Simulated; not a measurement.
# Sc2B5F: a trial structure relaxed, part 3 of 3

The task: take a trial cell of Sc2B5F to zero force and stress.

DFT PBE, scalar-relativistic, plane waves, PAW. The steps go on from the part before.

## (4) Relaxation on the finer mesh

The end of the coarse run is made exact in the group found at a tolerance of 0.06 Å and reduced to its primitive cell.

Input file input.yaml:

```yaml
crystal:
  lattice:
    - [5.1505093947, 0.0, 0.0]
    - [0.0, 5.1505093947, 0.0]
    - [0.0, 0.0, 3.5529341866]
  atoms:
    - { symbol: Sc, position: [0.0, 0.5, 0.5] }
    - { symbol: Sc, position: [0.5, 0.0, 0.5] }
    - { symbol: B, position: [0.0, 0.0, 0.5] }
    - { symbol: B, position: [0.658777689, 0.658777689, 0.0] }
    - { symbol: B, position: [0.341222311, 0.658777689, 0.0] }
    - { symbol: B, position: [0.341222311, 0.341222311, 0.0] }
    - { symbol: B, position: [0.658777689, 0.341222311, 0.0] }
    - { symbol: F, position: [0.0, 0.0, 0.0] }
basis:
  ecutwfc: 420
kpoints:
  mp_grid: { grid: [8, 8, 10] }
hamiltonian:
  xc: pbe
scf:
  occupations: { method: gaussian, width: 0.1 }
output:
  forces: true
  stress: true
  eigenvalues: true
  write_density: true
  write_potential: true
  elf: true
  volumetric_format: npy
relax:
  adjacent_minimum: "off"
  f_tol: 0.01
  max_steps: 80
  cell: { stress_tol: 0.05 }
```

Command:

```
dft run input.yaml --threads 1 --pin off --max-ram 2048MiB --backend cpu --events-out ev --progress --plain --runs-dir out
```

The program printed:

```text
Warning: RAYON_NUM_THREADS=1 ignored (pool sized by the plan → 1); use --threads N
Engine: dft, x86_64-unknown-linux-gnu
Pseudopotentials: kind: paw
Pseudopotential: Sc, paw, valence charge 11, recommended cutoff 420 eV (normal), Sc.paw
Pseudopotential: B, paw, valence charge 3, recommended cutoff 420 eV (normal), B.paw
Pseudopotential: F, paw, valence charge 7, recommended cutoff 420 eV (normal), F.paw
Functional definition: PBE
  parameter kappa = 0.804
  parameter beta = 0.06672455060314922
  exchange = pbe_x(kappa = kappa, mu = beta*pi^2/3)
  correlation = pbe_c(beta = beta)
Crystal: 8 atoms, lattice volume = 94.251 Å³
Basis set: ecut = 420 eV, 1859 PW (Γ), exchange–correlation on 72×72×48 points (8 copies of the dense FFT grid, shifted against one another)
Bands: 30, of which v1, the nominal top of the filled ones, is band 22 counted from 1 (21 counted from 0)
Symmetry: 16 space group operations
Space group: P4/mmm (ITA 123), of the structure as read, at distance tolerance 4.6e-5 Å
k-points: 90 of 640
Non-local potential: Sc, projectors of the file, l = 0: 3, l = 1: 2, l = 2: 3, l = 3: 1
Non-local potential: B, projectors of the file, l = 0: 2, l = 1: 2, l = 2: 1
Non-local potential: F, projectors of the file, l = 0: 2, l = 1: 2, l = 2: 1
PAW form: soft (Blöchl's): semilocal exchange-correlation on the pseudo side does not see the compensation charge
PAW one-centre angular grid: Sc, 590 points (default); XC on 64 Gauss nodes
PAW one-centre angular grid: B, 110 points (default); XC on 64 Gauss nodes
PAW one-centre angular grid: F, 110 points (default); XC on 64 Gauss nodes
Initial density: superposition of atomic densities (neutral atoms: chi_scale 0, normalization atom), corrected by the library's trained network
Initial wavefunctions: pseudopotential atomic-orbital guess
Functional: x = pbe(κ = 0.804, μ = 0.2195149727645171), c = pbe(β = 0.06672455060314922)
SCF iter   1: F=—  HF=-5854.461337 eV  |F-HF|=—  |Δ(HF+E_count)|=         —  Δρ=1.08e-2  dr2=1.87e-1  ethr=1.77e-3  ⟨swp⟩=4.6  Hψ=11009  notcnv=0  defer=1
preconditioner: auto → Kerker (q_TF=auto, 2.403 Å⁻¹)  [metal: Δε(μ)=0.018 eV  Ē_g=6.755 eV  σ=0.100 eV  W_gap=0.10  n_scr=18 (ndim 8)  ℏωp=19.5 eV  f_vac=0.000  D(μ)=3.51/eV (n_scr^D=30)]
SCF iter   2: F=—  HF=-5854.434368 eV  |F-HF|=—  |Δ(HF+E_count)|=   2.70e-2  Δρ=5.20e-3  dr2=5.31e-2  ethr=4.24e-4  ⟨swp⟩=1.4  Hψ=3477  notcnv=0  defer=3
SCF iter   3: F=—  HF=-5854.424056 eV  |F-HF|=—  |Δ(HF+E_count)|=   1.03e-2  Δρ=1.27e-3  dr2=2.34e-3  ethr=1.21e-4  ⟨swp⟩=2.0  Hψ=3299  notcnv=0  defer=4
SCF iter   4: F=—  HF=-5854.423627 eV  |F-HF|=—  |Δ(HF+E_count)|=   4.29e-4  Δρ=3.77e-4  dr2=1.66e-4  ethr=5.31e-6  ⟨swp⟩=2.1  Hψ=3494  notcnv=0  defer=4
SCF iter   5: F=—  HF=-5854.423611 eV  |F-HF|=—  |Δ(HF+E_count)|=   1.58e-5  Δρ=8.60e-5  dr2=8.87e-6  ethr=3.76e-7  ⟨swp⟩=2.4  Hψ=4258  notcnv=0  defer=4
SCF iter   6: F=—  HF=-5854.423571 eV  |F-HF|=—  |Δ(HF+E_count)|=   4.08e-5  Δρ=2.41e-5  dr2=7.38e-7  ethr=2.01e-8  ⟨swp⟩=2.5  Hψ=4026  notcnv=0  defer=55
SCF iter   7: F=-5854.423571 eV  HF=-5854.423571 eV  |F-HF|=1.07e-8  |Δ(HF+E_count)|=   1.34e-8  Δρ=6.39e-6  dr2=5.41e-8  ethr=2.27e-10  ⟨swp⟩=12.6  Hψ=17277  notcnv=0
SCF 1 converged in 7 iterations: F = -5854.423571 eV  dr2 = 5.41e-8
relax step   1: F+E_penalty+E_count = -5854.42357063 eV  Δ(F+E_penalty+E_count) = +0.000e0 eV  max|allowed force component| = 1.018e-2 eV/Å  Δτ_max = 0.0000 Å  P = -0.116 GPa  Ω = 94.251 Å³  (7 SCF iters, dr2 threshold 1.00e-7 eV, accepted)
Crystal: 8 atoms, lattice volume = 94.118 Å³
Basis set: ecut = 420 eV, 1851 PW (Γ), exchange–correlation on 72×72×48 points (8 copies of the dense FFT grid, shifted against one another)
Initial density: handed on by an earlier stage of this run
Initial wavefunctions: those handed on with the density
iter 1 solved again at ethr=6.83e-7 eV; its pass at ethr=3.10e-3 eV (dr2=3.01e-4 eV) is discarded
SCF iter   1: F=—  HF=-5854.423941 eV  |F-HF|=—  |Δ(HF+E_count)|=         —  Δρ=4.38e-4  dr2=2.99e-4  ethr=6.83e-7  ⟨swp⟩=1.0  Hψ=11346  notcnv=0
preconditioner: auto → Kerker (q_TF=auto, 2.404 Å⁻¹)  [metal: Δε(μ)=0.004 eV  Ē_g=6.775 eV  σ=0.100 eV  W_gap=0.03  n_scr=18 (ndim 8)  ℏωp=19.5 eV  f_vac=0.000  D(μ)=3.49/eV (n_scr^D=30)]
SCF iter   2: F=—  HF=-5854.423904 eV  |F-HF|=—  |Δ(HF+E_count)|=   3.63e-5  Δρ=1.77e-4  dr2=8.28e-5  ethr=6.80e-7  ⟨swp⟩=1.3  Hψ=2731  notcnv=0
SCF iter   3: F=—  HF=-5854.423840 eV  |F-HF|=—  |Δ(HF+E_count)|=   6.41e-5  Δρ=5.83e-5  dr2=8.96e-6  ethr=1.88e-7  ⟨swp⟩=1.4  Hψ=2773  notcnv=0
SCF iter   4: F=—  HF=-5854.423837 eV  |F-HF|=—  |Δ(HF+E_count)|=   3.16e-6  Δρ=1.60e-5  dr2=1.92e-7  ethr=2.04e-8  ⟨swp⟩=2.0  Hψ=3534  notcnv=0
iter 5 did not close the SCF: its close was put off for the readings that it lacked (scf_convergence_deferred on its scf_iter line)
SCF iter   5: F=-5854.423837 eV  HF=-5854.423837 eV  |F-HF|=1.70e-9  |Δ(HF+E_count)|=   2.57e-8  Δρ=2.10e-6  dr2=2.92e-9  ethr=4.37e-10  ⟨swp⟩=2.0  Hψ=3481  notcnv=0
SCF iter   6: F=-5854.423837 eV  HF=-5854.423837 eV  |F-HF|=9.09e-12  |Δ(HF+E_count)|=   2.17e-9  Δρ=6.04e-7  dr2=3.13e-10  ethr=6.64e-12  ⟨swp⟩=4.1  Hψ=13670  notcnv=0
SCF 2 converged in 6 iterations: F = -5854.423837 eV  dr2 = 3.13e-10
relax step   2: F+E_penalty+E_count = -5854.42383706 eV  Δ(F+E_penalty+E_count) = -2.664e-4 eV  max|allowed force component| = 9.061e-3 eV/Å  Δτ_max = 0.0006 Å  P = +0.037 GPa  Ω = 94.118 Å³  energy of the carried Pulay correction = +2.194e-4 eV  (6 SCF iters, dr2 threshold 7.51e-8 eV, accepted)
Crystal: 8 atoms, lattice volume = 94.156 Å³
iter 1 solved again at ethr=1.02e-7 eV; its pass at ethr=3.10e-3 eV (dr2=4.47e-5 eV) is discarded
SCF iter   1: F=—  HF=-5854.423847 eV  |F-HF|=—  |Δ(HF+E_count)|=         —  Δρ=1.51e-4  dr2=4.54e-5  ethr=1.02e-7  ⟨swp⟩=1.5  Hψ=11367  notcnv=0
preconditioner: auto → Kerker (q_TF=auto, 2.403 Å⁻¹)  [metal: Δε(μ)=0.007 eV  Ē_g=6.779 eV  σ=0.100 eV  W_gap=0.04  n_scr=18 (ndim 8)  ℏωp=19.5 eV  f_vac=0.000  D(μ)=3.49/eV (n_scr^D=30)]
SCF iter   2: F=—  HF=-5854.423800 eV  |F-HF|=—  |Δ(HF+E_count)|=   4.72e-5  Δρ=6.45e-5  dr2=1.15e-5  ethr=1.02e-7  ⟨swp⟩=1.1  Hψ=2711  notcnv=0
SCF iter   3: F=—  HF=-5854.423796 eV  |F-HF|=—  |Δ(HF+E_count)|=   4.12e-6  Δρ=1.80e-5  dr2=7.41e-7  ethr=2.61e-8  ⟨swp⟩=2.0  Hψ=2918  notcnv=0
SCF iter   4: F=—  HF=-5854.423795 eV  |F-HF|=—  |Δ(HF+E_count)|=   1.97e-7  Δρ=5.79e-6  dr2=3.74e-8  ethr=1.68e-9  ⟨swp⟩=2.2  Hψ=3540  notcnv=0
iter 5 did not close the SCF: its close was put off for the readings that it lacked (scf_convergence_deferred on its scf_iter line)
SCF iter   5: F=-5854.423795 eV  HF=-5854.423795 eV  |F-HF|=1.87e-10  |Δ(HF+E_count)|=   7.12e-9  Δρ=1.32e-6  dr2=1.25e-9  ethr=8.50e-11  ⟨swp⟩=2.0  Hψ=3829  notcnv=0
SCF iter   6: F=-5854.423795 eV  HF=-5854.423795 eV  |F-HF|=1.09e-11  |Δ(HF+E_count)|=  2.69e-10  Δρ=3.39e-7  dr2=8.34e-11  ethr=2.85e-12  ⟨swp⟩=4.2  Hψ=12719  notcnv=0
SCF 3 converged in 6 iterations: F = -5854.423795 eV  dr2 = 8.34e-11
relax step   3: F+E_penalty+E_count = -5854.42379541 eV  Δ(F+E_penalty+E_count) = +4.166e-5 eV  max|allowed force component| = 1.332e-4 eV/Å  Δτ_max = 0.0004 Å  P = +0.017 GPa  Ω = 94.156 Å³  energy of the carried Pulay correction = +1.569e-4 eV  (6 SCF iters, dr2 threshold 2.42e-8 eV, accepted)
Initial wavefunctions: pseudopotential atomic-orbital guess (no wavefunctions were taken with the density)
iter 1 solved again at ethr=7.60e-9 eV; its pass at ethr=3.10e-3 eV (dr2=3.34e-6 eV) is discarded
SCF iter   1: F=—  HF=-5854.423698 eV  |F-HF|=—  |Δ(HF+E_count)|=         —  Δρ=7.21e-6  dr2=8.62e-9  ethr=7.60e-9  ⟨swp⟩=4.1  Hψ=18961  notcnv=0
preconditioner: auto → Kerker (q_TF=auto, 2.403 Å⁻¹)  [metal: Δε(μ)=0.006 eV  Ē_g=6.777 eV  σ=0.100 eV  W_gap=0.04  n_scr=18 (ndim 8)  ℏωp=19.5 eV  f_vac=0.000  D(μ)=3.49/eV (n_scr^D=30)]
SCF iter   2: F=—  HF=-5854.423654 eV  |F-HF|=—  |Δ(HF+E_count)|=   4.39e-5  Δρ=2.82e-6  dr2=1.35e-9  ethr=1.96e-11  ⟨swp⟩=2.3  Hψ=4771  notcnv=0
SCF iter   3: F=—  HF=-5854.423654 eV  |F-HF|=—  |Δ(HF+E_count)|=   2.33e-9  Δρ=1.37e-6  dr2=3.35e-10  ethr=3.08e-12  ⟨swp⟩=2.0  Hψ=3839  notcnv=0
iter 4 did not close the SCF: its close was put off for the readings that it lacked (scf_convergence_deferred on its scf_iter line)
SCF iter   4: F=-5854.423654 eV  HF=-5854.423654 eV  |F-HF|=1.82e-12  |Δ(HF+E_count)|=  7.33e-10  Δρ=7.74e-8  dr2=4.01e-12  ethr=1.00e-12  ⟨swp⟩=2.0  Hψ=3751  notcnv=0
iter 5 did not close the SCF: its close was put off for the readings that it lacked (scf_convergence_deferred on its scf_iter line)
SCF iter   5: F=-5854.423654 eV  HF=-5854.423654 eV  |F-HF|=9.09e-13  |Δ(HF+E_count)|=  9.09e-13  Δρ=2.74e-8  dr2=6.58e-13  ethr=1.00e-12  ⟨swp⟩=1.0  Hψ=2700  notcnv=0
iter 6 did not close the SCF: its close was put off for the readings that it lacked (scf_convergence_deferred on its scf_iter line)
SCF iter   6: F=-5854.423654 eV  HF=-5854.423654 eV  |F-HF|=0.00e0  |Δ(HF+E_count)|=  9.09e-13  Δρ=6.70e-9  dr2=3.78e-14  ethr=1.00e-12  ⟨swp⟩=1.0  Hψ=2700  notcnv=0
iter 7 did not close the SCF: its close was put off for the readings that it lacked (scf_convergence_deferred on its scf_iter line)
SCF iter   7: F=-5854.423654 eV  HF=-5854.423654 eV  |F-HF|=1.82e-12  |Δ(HF+E_count)|=  1.82e-12  Δρ=1.07e-9  dr2=1.18e-15  ethr=1.00e-12  ⟨swp⟩=1.0  Hψ=2700  notcnv=0
SCF iter   8: F=-5854.423654 eV  HF=-5854.423654 eV  |F-HF|=0.00e0  |Δ(HF+E_count)|=  1.82e-12  Δρ=3.54e-10  dr2=1.15e-16  ethr=1.00e-12  ⟨swp⟩=2.0  Hψ=6275  notcnv=0
SCF 4 converged in 8 iterations: F = -5854.423654 eV  dr2 = 1.15e-16
relax step   4: F+E_penalty+E_count = -5854.42365403 eV  Δ(F+E_penalty+E_count) = +1.414e-4 eV  max|allowed force component| = 1.183e-4 eV/Å  Δτ_max = 0.0000 Å  P = +0.014 GPa  Ω = 94.156 Å³  stress off target by 1.73e-2 GPa  SCF on the basis re-selected at this cell (its energy is not comparable with the rows above)  (8 SCF iters)
basis re-selected at this cell: Δ(F+E_penalty+E_count) = +1.414e-4 eV, ΔP = -0.003 GPa vs the last step (what re-selecting the basis moved, of the pressure what is left beyond the Pulay correction that the steps carried, after the strain that the cell walked since its last selection, with what the two solves' SCF thresholds leave and, on support functions, any second-order correction that the steps lacked; it is no measure of the basis error at this ecutwfc). This SCF's stress stands 1.73e-2 GPa from its target on what of the cell is left free (relax.cell.stress_tol is 5.00e-2 GPa) and its largest allowed force component is 1.18e-4 eV/Å (relax.f_tol is 1.00e-2 eV/Å): within both
SCF converged after 8 iterations
Free energy (F): -5854.423654 eV
Harris-Foulkes:  -5854.423654 eV  (|F-HF|=0.00e0)
Internal energy: -5854.406191 eV  (E = F + TS)
E sigma→0 (E₀):  -5854.414923 eV
Entropy (-TS):   -0.017463 eV (-2.183 meV/atom)
Fermi energy:    8.884122 eV
--- Per-component energies (eV) ---
  E_band       = -315.848382
  E_kinetic    = 952.533211
  E_local      = -2354.532802  (includes V_loc(G=0)·N_el)
  E_nonlocal   = 299.954923
  E_hartree    = 819.758915
  E_xc         = -443.682269
  E_vxc        = -544.230697  (∫ρ·V_xc dr)
  E_paw        = -2502.635534  (= ΣΔE_a)
  E_vpaw       = -309.092885  (= ΣTr[D̂ρ^β])
  E_aug_tail   = 0.002038  (compensation charges beyond the density's cutoff)
  E_ewald      = -2625.804673
  E_smearing   = -0.017463  (= −TS)
  E_closure    = -0.000000  (closes the sum)
  Σ components = -5854.423654   (vs F -5854.423654, Δ=0.00e0)
--- Forces (eV/Å), atoms counted from 1 ---
  atom   1  Sc     0.00000000     0.00000000     0.00000000
  atom   2  Sc     0.00000000     0.00000000     0.00000000
  atom   3  B      0.00000000    -0.00000000     0.00000000
  atom   4  B     -0.00011827    -0.00011827    -0.00000000
  atom   5  B      0.00011827    -0.00011827    -0.00000000
  atom   6  B      0.00011827     0.00011827     0.00000000
  atom   7  B     -0.00011827     0.00011827     0.00000000
  atom   8  F     -0.00000000     0.00000000     0.00000000
  max |Σ_I F_I| component: 1.30e-18 eV/Å
--- Stress (GPa, compression-positive) ---
        0.012573      -0.000000      -0.000000
       -0.000000       0.012573       0.000000
       -0.000000       0.000000       0.017306
  P = ⅓ Tr σ = 0.0142 GPa (0.142 kbar)
--- Band table (eV; the first three rows and the last of 90) ---
  k-point 0: bands = ["-40.3551", "-40.3444", "-19.0520", "-19.0343", "-18.9942", "-18.9942", "-18.8852", "-18.8852", "-15.8803", "-3.1723", "0.5872", "1.5943", "1.5943", "3.1634", "3.5232", "3.5232", "4.0006", "6.1403", "6.5986", "7.0550", "8.7839", "8.7839", "9.4405", "9.4405", "9.7755", "11.2650", "11.5738", "11.5738", "12.1190", "12.2512"]
  k-point 1: bands = ["-40.3544", "-40.3437", "-19.0632", "-19.0444", "-18.9926", "-18.9926", "-18.8841", "-18.8841", "-15.8766", "-3.1146", "0.3536", "1.6128", "1.6128", "3.4602", "3.5114", "3.5114", "4.0957", "6.2693", "6.5802", "6.6904", "8.6216", "8.6216", "9.5197", "9.5197", "10.2228", "11.3315", "11.3422", "11.3422", "12.1194", "12.2688"]
  k-point 2: bands = ["-40.3525", "-40.3419", "-19.0924", "-19.0707", "-18.9884", "-18.9884", "-18.8814", "-18.8814", "-15.8670", "-2.9548", "-0.1121", "1.6609", "1.6609", "3.4830", "3.4830", "4.0473", "4.3547", "5.7435", "6.6385", "6.9642", "8.2948", "8.2948", "9.5891", "9.5891", "11.0039", "11.0350", "11.0350", "11.5054", "11.8960", "12.1252"]
  k-point 89: bands = ["-40.3423", "-40.3423", "-19.1505", "-19.1505", "-19.0083", "-18.9379", "-18.9194", "-18.8425", "-15.8514", "-2.5192", "-0.6660", "1.5957", "1.5957", "3.9149", "3.9149", "4.5787", "5.2796", "5.9319", "5.9319", "6.0929", "6.6847", "8.4767", "8.9300", "8.9300", "10.5804", "11.5685", "11.5685", "12.3253", "12.3253", "12.5835"]
--- Relaxed structure (3 steps of the walk, 3 accepted, 1 SCFs on fresh bases) ---
  F+E_penalty+E_count = -5854.42365403 eV   max|allowed force component| = 1.183e-4 eV/Å   (the final SCF, on the basis selected at the relaxed cell)
  cell:  # Å, volume = 94.1562 Å³
    - [5.146936335034005, -5.108649545274879e-35, 0.0]
    - [-5.108649545274879e-35, 5.146936335034005, 0.0]
    - [0.0, 0.0, 3.5542764884549736]
  atoms:
    - { symbol: Sc, position: [-7.893895215499278e-21, 0.5, 0.5000000000000001] }
    - { symbol: Sc, position: [0.5, -5.262596810332851e-21, 0.5000000000000001] }
    - { symbol: B, position: [-7.893895215499283e-21, -5.262596810332852e-21, 0.5000000000000001] }
    - { symbol: B, position: [0.6588063762571191, 0.6588063762571191, 0.0] }
    - { symbol: B, position: [0.3411936237428808, 0.6588063762571191, 0.0] }
    - { symbol: B, position: [0.3411936237428808, 0.3411936237428808, 0.0] }
    - { symbol: B, position: [0.6588063762571191, 0.3411936237428808, 0.0] }
    - { symbol: F, position: [-7.893895215499283e-21, -5.262596810332852e-21, 0.0] }
```

It took 34 s on 1 thread of Intel Xeon 6975P-C (Granite Rapids), shared host; peak memory 0.59 GiB.

Relaxation path:

| step | E - E(step 1) (eV/cell) | largest force component (eV/Å) | pressure (GPa) | volume (Å³) |
| --- | --- | --- | --- | --- |
| 1 | 0.0000 | 0.0102 | -0.12 | 94.25 |
| 2 | -0.0003 | 0.0091 | 0.04 | 94.12 |
| 3 | -0.0002 | 0.0001 | 0.02 | 94.16 |
| 4 | -0.0001 | 0.0001 | 0.01 | 94.16 |

Step 1 is the start. Step 4 repeats the geometry before it on a plane-wave basis chosen anew for that cell, so its energy need not be comparable with the rows above.

|  | before | after | change |
| --- | --- | --- | --- |
| a (Å) | 5.151 | 5.147 | -0.1 % |
| b (Å) | 5.151 | 5.147 | -0.1 % |
| c (Å) | 3.553 | 3.554 | 0.0 % |
| volume (Å³/atom) | 11.78 | 11.77 | -0.1 % |
| shortest distance (Å) | 1.636 | 1.635 | -0.1 % |
| space group (0.01 Å) | P4/mmm | P4/mmm | same |

Forces and stress were held to the start's 16 operations: a distortion of lower symmetry was not tested.

Density in a lattice plane of the grid's cell (edges 5.15 and 3.55 Å, at 1.000 of the third edge), which holds Sc and B and F.

Ten even steps from '0' (0.07 e/Å³) to '9' (14.10 e/Å³):
```
652000000000000000000025
221000000000000000000012
000000000000000000000000
000000000000000000000000
000000000012321000000000
000000000134443100000000
000000000135553100000000
000000000134443100000000
000000000012321000000000
000000000000000000000000
000000000000000000000000
221000000000000000000012
652000000000000000000025
973100000000000000000137
```
Columns run along the first of these edges and rows up along the second, over one cell in 24 and 14 even steps from the bottom left corner. Atoms in the plane (fractional): Sc at (0.50, 0.50), B at (1.00, 0.50), F at (1.00, 0.00).

ELF in the same plane.

Values, 8 rows by 12 columns:
```
0.75 0.75 0.33 0.05 0.05 0.05 0.05 0.05 0.05 0.05 0.33 0.75
0.48 0.31 0.16 0.09 0.04 0.21 0.40 0.21 0.04 0.09 0.16 0.31
0.18 0.47 0.64 0.24 0.24 0.71 0.63 0.71 0.24 0.24 0.64 0.47
0.01 0.45 0.84 0.33 0.45 0.61 0.00 0.61 0.45 0.33 0.84 0.45
0.18 0.47 0.64 0.24 0.24 0.71 0.63 0.71 0.24 0.24 0.64 0.47
0.48 0.31 0.16 0.09 0.04 0.21 0.40 0.21 0.04 0.09 0.16 0.31
0.75 0.75 0.33 0.05 0.05 0.05 0.05 0.05 0.05 0.05 0.33 0.75
0.44 0.79 0.56 0.07 0.08 0.12 0.12 0.12 0.08 0.07 0.56 0.79
```
Columns run along the first of these edges and rows up along the second, over one cell in 12 and 8 even steps from the bottom left corner. Atoms in the plane (fractional): Sc at (0.50, 0.50), B at (1.00, 0.50), F at (1.00, 0.00).

Both are smooth fields of the valence electrons: close to the nuclei they are not physical.

Outside the cores ELF peaks at 0.89 between the atoms, 0.9 Å from B; 0.89 beside B, off the lines to its neighbours, 0.8 Å from B; 0.82 in the shell around F, 0.6 Å from F.

## (5) Summary of results

The summary covers parts 1 to 3. Changes of volume or cell count from the first structure of part 1.

```
                                                              quantity                                                                      value
                                symmetry at the end (tolerance 0.05 Å)                                               space group P4/mmm (No. 123)
                                                     conventional cell  a = 5.147 Å, b = 5.147 Å, c = 3.554 Å, α = 90.00°, β = 90.00°, γ = 90.00°
                                                                volume                                                              11.77 Å³/atom
energy over the elements (uncorrected; H, N, O, F and Cl as molecules)                                                              +0.30 eV/atom
                                                       gap on the mesh                                                               none (metal)
```

What this shows: The space group P4/mmm (No. 123) is kept, and the volume per atom grows by 13.3 % from the first guess. With a positive formation energy it can't be a ground state. No finished test with a distortion of lower symmetry is shown, so the end may be a saddle point.
